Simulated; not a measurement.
# Ni (Fm-3m): probes of nuclei, edges and cores

Aim: for Ni (Fm-3m) in the cell below, make these runs: field gradients and densities at the nuclei; the cell as listed in the source. The run doesn't test whether this is the element's stable form.

Computed with an electronic-structure code (DFT r²SCAN, scalar-relativistic, plane waves, PAW, unless a step's input says otherwise).

## (1) The system as given

It takes space group Fm-3m (No. 225, cubic). The conventional cell has a = 3.478 Å, b = 3.478 Å, c = 3.478 Å, α = 90.00°, β = 90.00°, γ = 90.00°. Ni (site symmetry m-3m) has 12 Ni at 2.46 Å as nearest neighbours.

Structure file:

```xyz
1
Lattice="0.0000 1.7392 1.7392 1.7392 0.0000 1.7392 1.7392 1.7392 0.0000" Properties=species:S:1:pos:R:3 pbc="T T T"
Ni    0.0000    0.0000    0.0000
```

This cell comes from an earlier session at r²SCAN: 10.522 Å³/atom at 0.00 GPa, on a 22×22×22 mesh.

## (2) Field gradients and densities at the nuclei

Contents of input.yaml:

```yaml
crystal:
  lattice:
    - [0.0, 1.7392116046, 1.7392116046]
    - [1.7392116046, 0.0, 1.7392116046]
    - [1.7392116046, 1.7392116046, 0.0]
  atoms:
    - { symbol: Ni, position: [0.0, 0.0, 0.0], spin: 0.9 }
basis:
  ecutwfc: 500
  ecutrho_ratio: 4
kpoints:
  mp_grid: { grid: [22, 22, 22] }
hamiltonian:
  xc: r2scan
scf:
  occupations: { method: gaussian, width: 0.05 }
output:
  forces: true
  stress: true
  eigenvalues: true
  populations: true
  efg: { contact_densities: true, quadrupole_moments_barn: { Ni: 0.162 } }
magnetization:
  spin_polarized: true
checkpoint:
  read: start.run
  write: ck
  compress: false
  write_wavefunctions: false
  write_every: 100000
```

The run starts from a saved state of the same cell, the folder start.run.

On the command line:

```bash
$ dft run input.yaml --threads 1 --pin off --max-ram 2560MiB --backend cpu --events-out ev --progress --plain --runs-dir out
```

What it wrote (excerpt; [...] marks lines left out):

```text
Warning: RAYON_NUM_THREADS=1 ignored (pool sized by the plan → 1); use --threads N
[...]
Pseudopotentials: kind: paw
Pseudopotential: Ni, paw, valence charge 18, recommended cutoff 500 eV (meta_gga), Ni.paw
Functional definition: r2SCAN
[...]
Crystal: 1 atoms, lattice volume = 10.522 Å³
Basis set: ecut = 500 eV, 283 PW (Γ), exchange–correlation on 72×72×72 points (64 copies of the dense FFT grid, shifted against one another)
Bands: 14, of which v1, the nominal top of the filled ones, is band 9 counted from 1 (8 counted from 0)
Symmetry: 48 space group operations
Space group: Fm-3m (ITA 225), of the structure as read, at distance tolerance 2.2e-5 Å
Magnetic group: BNS 225.116 (UNI 1618), of the structure as read, at distance tolerance 2.2e-5 Å
k-points: 328 of 10648
[...]
Stability of the state it starts from, as read at its close in the collinear treatment: not read, because the mixer in use, unlike msr1, does not test its closes by its own steps (another_mixer); its run was given moments
Starting moments: Σ|m| = 0.9 μB on 1 of 1 site; this step starts from the density that it was given
[...]
SCF iter   1: F=—  HF=-5845.290263 eV  |F-HF|=—  |Δ(HF+E_count)|=         —  Δρ=2.27e-6 (↑2.27e-6 ↓4.51e-7)  dr2=2.30e-10  dr2_τ=1.04e-11  dr2_m=1.19e-10  M=0.751 μB ∫|m|=0.915 μB  β_m=1.20  ethr=3.67e-8  ⟨swp⟩=3.4  Hψ=76608  notcnv=0
[...]
this state was not tested for a lower state beside it, because the mixer in use, unlike msr1, does not test its closes by its own steps (another_mixer; see scf.mixing.algorithm and scf.lower_state_search)
SCF converged after 2 iterations
Magnetization: 0.7514 μB (9.3757 up, 8.6243 down)
Absolute magnetization: 0.9163 μB (∫|ρ↑−ρ↓|, with the PAW one-centre terms)
Spin contamination: 0.0200 ħ² per cell (⟨S²⟩ above its minimum at these occupations)
Per-site moments (μB) at R_I (Å): [(0.817271155111112, 1.0145918636130722)]
Free energy (F): -5845.290263 eV
[...]
E sigma→0 (E₀):  -5845.289502 eV
Entropy (-TS):   -0.001523 eV (-1.523 meV/atom)
Fermi energy:    18.911834 eV
[...]
--- Forces (eV/Å), atoms counted from 1 ---
  atom   1  Ni     0.00000000     0.00000000     0.00000000
[...]
--- Stress (GPa, compression-positive) ---
       -0.001836       0.000000       0.000000
       -0.000000      -0.001836      -0.000000
        0.000000       0.000000      -0.001836
  P = ⅓ Tr σ = -0.0018 GPa (-0.018 kbar)
--- PAW observables at the nuclei: V_zz in 10²¹ V/m², potentials from the cell's mean, atoms counted from 1 ---
  atom   1  Ni V_zz =    -0.000000   η = 0.0000   by run symmetry: forbidden   C_q = -0.0000 MHz
            electrostatic potential = -3576.853282 V   contact ρ = 130284.773069 e/Å³   contact ρ_s (e/Å³): all electrons -1.454990, valence +1.004135
--- Band table (eV; the first three rows and the last of 656) ---
  k-point 0 ↑: bands = ["-88.9678", "-47.7251", "-47.7251", "-47.7251", "9.1088", "15.7941", "15.7941", "15.7941", "17.1550", "17.1550", "43.4330", "47.8882", "47.8882", "47.8882"]
[...]
--- Löwdin populations: 1 site ---
  site symbol       q [e]    m [muB]
     0     Ni     17.7751     0.7997
  spilling = 0.012492 (of n_electrons = 18.000000)
```

Run time: 19 s. Hardware: 1 thread of Intel Xeon Platinum 8259CL at 2.50GHz (Skylake/Cascade Lake), shared host; peak memory 0.56 GiB.

This gives: volume 10.522 Å³/atom, pressure 0.00 GPa, a metal on this mesh, moments in the atoms' spheres Ni 0.82 μB.

```csv
site,Vzz (10²¹ V/m²),η,isotope,CQ (MHz)
Ni1,0.000,0.00,61Ni,0.00
```

## (3) The cell as listed in the source

Changes to input.yaml since step 2:

```diff
@@ -2,5 +2,5 @@
   lattice:
-    - [0.0, 1.7392116046, 1.7392116046]
-    - [1.7392116046, 0.0, 1.7392116046]
-    - [1.7392116046, 1.7392116046, 0.0]
+    - [0.0, 1.761935, 1.761935]
+    - [1.761935, 0.0, 1.761935]
+    - [1.761935, 1.761935, 0.0]
   atoms:
@@ -24,7 +24 @@
   spin_polarized: true
-checkpoint:
-  read: start.run
-  write: ck
-  compress: false
-  write_wavefunctions: false
-  write_every: 100000
```

On the command line:

```bash
$ dft run input.yaml --threads 1 --pin off --max-ram 2560MiB --backend cpu --events-out ev --progress --plain --runs-dir out
```

What it wrote (excerpt; [...] marks lines left out):

```text
Warning: RAYON_NUM_THREADS=1 ignored (pool sized by the plan → 1); use --threads N
[...]
[... 3 set-up lines as earlier in the session ...]
[...]
Crystal: 1 atoms, lattice volume = 10.940 Å³
Basis set: ecut = 500 eV, 283 PW (Γ), exchange–correlation on 80×80×80 points (64 copies of the dense FFT grid, shifted against one another)
Bands: 14, of which v1, the nominal top of the filled ones, is band 9 counted from 1 (8 counted from 0)
[... 2 set-up lines as earlier in the session ...]
Magnetic group: BNS 225.116 (UNI 1618), of the structure as read, at distance tolerance 2.2e-5 Å
k-points: 328 of 10648
[...]
Starting moments: Σ|m| = 0.9 μB on 1 of 1 site
[...]
Fermi energy:    18.023139 eV
[...]
--- Forces (eV/Å), atoms counted from 1 ---
  atom   1  Ni    -0.00000000     0.00000000     0.00000000
[...]
--- Stress (GPa, compression-positive) ---
       -7.674567      -0.000000      -0.000000
        0.000000      -7.674567       0.000000
        0.000000      -0.000000      -7.674567
  P = ⅓ Tr σ = -7.6746 GPa (-76.746 kbar)
--- PAW observables at the nuclei: V_zz in 10²¹ V/m², potentials from the cell's mean, atoms counted from 1 ---
  atom   1  Ni V_zz =    -0.000000   η = 0.0000   by run symmetry: forbidden   C_q = -0.0000 MHz
            electrostatic potential = -3575.970241 V   contact ρ = 130283.462832 e/Å³   contact ρ_s (e/Å³): all electrons -1.453875, valence +1.076755
--- Band table (eV; the first three rows and the last of 656) ---
  k-point 0 ↑: bands = ["-89.8237", "-48.5991", "-48.5991", "-48.5991", "8.4956", "14.9718", "14.9718", "14.9718", "16.2775", "16.2775", "42.2141", "46.3527", "46.3527", "46.3527"]
[...]
--- Löwdin populations: 1 site ---
  site symbol       q [e]    m [muB]
     0     Ni     17.7739     0.8253
  spilling = 0.012560 (of n_electrons = 18.000000)
```

Wall time 35 s (1 thread of Intel Xeon Platinum 8259CL at 2.50GHz (Skylake/Cascade Lake), shared host); peak memory 0.59 GiB.

In short: volume 10.940 Å³/atom, pressure -7.67 GPa, metallic, moments in the atoms' spheres Ni 0.84 μB.

```csv
site,Vzz (10²¹ V/m²),η,isotope,CQ (MHz)
Ni1,0.000,0.00,61Ni,0.00
```

## (4) Results

```
                            quantity               value
              largest field gradient  zero at every site
largest field gradient (listed cell)  zero at every site
         pressure at the listed cell            -7.7 GPa
```

In words: Every site has cubic or tetrahedral symmetry, which forbids a field gradient. At the listed cell this level shows -7.7 GPa: it wants a smaller volume, 10.52 against 10.94 Å³/atom.
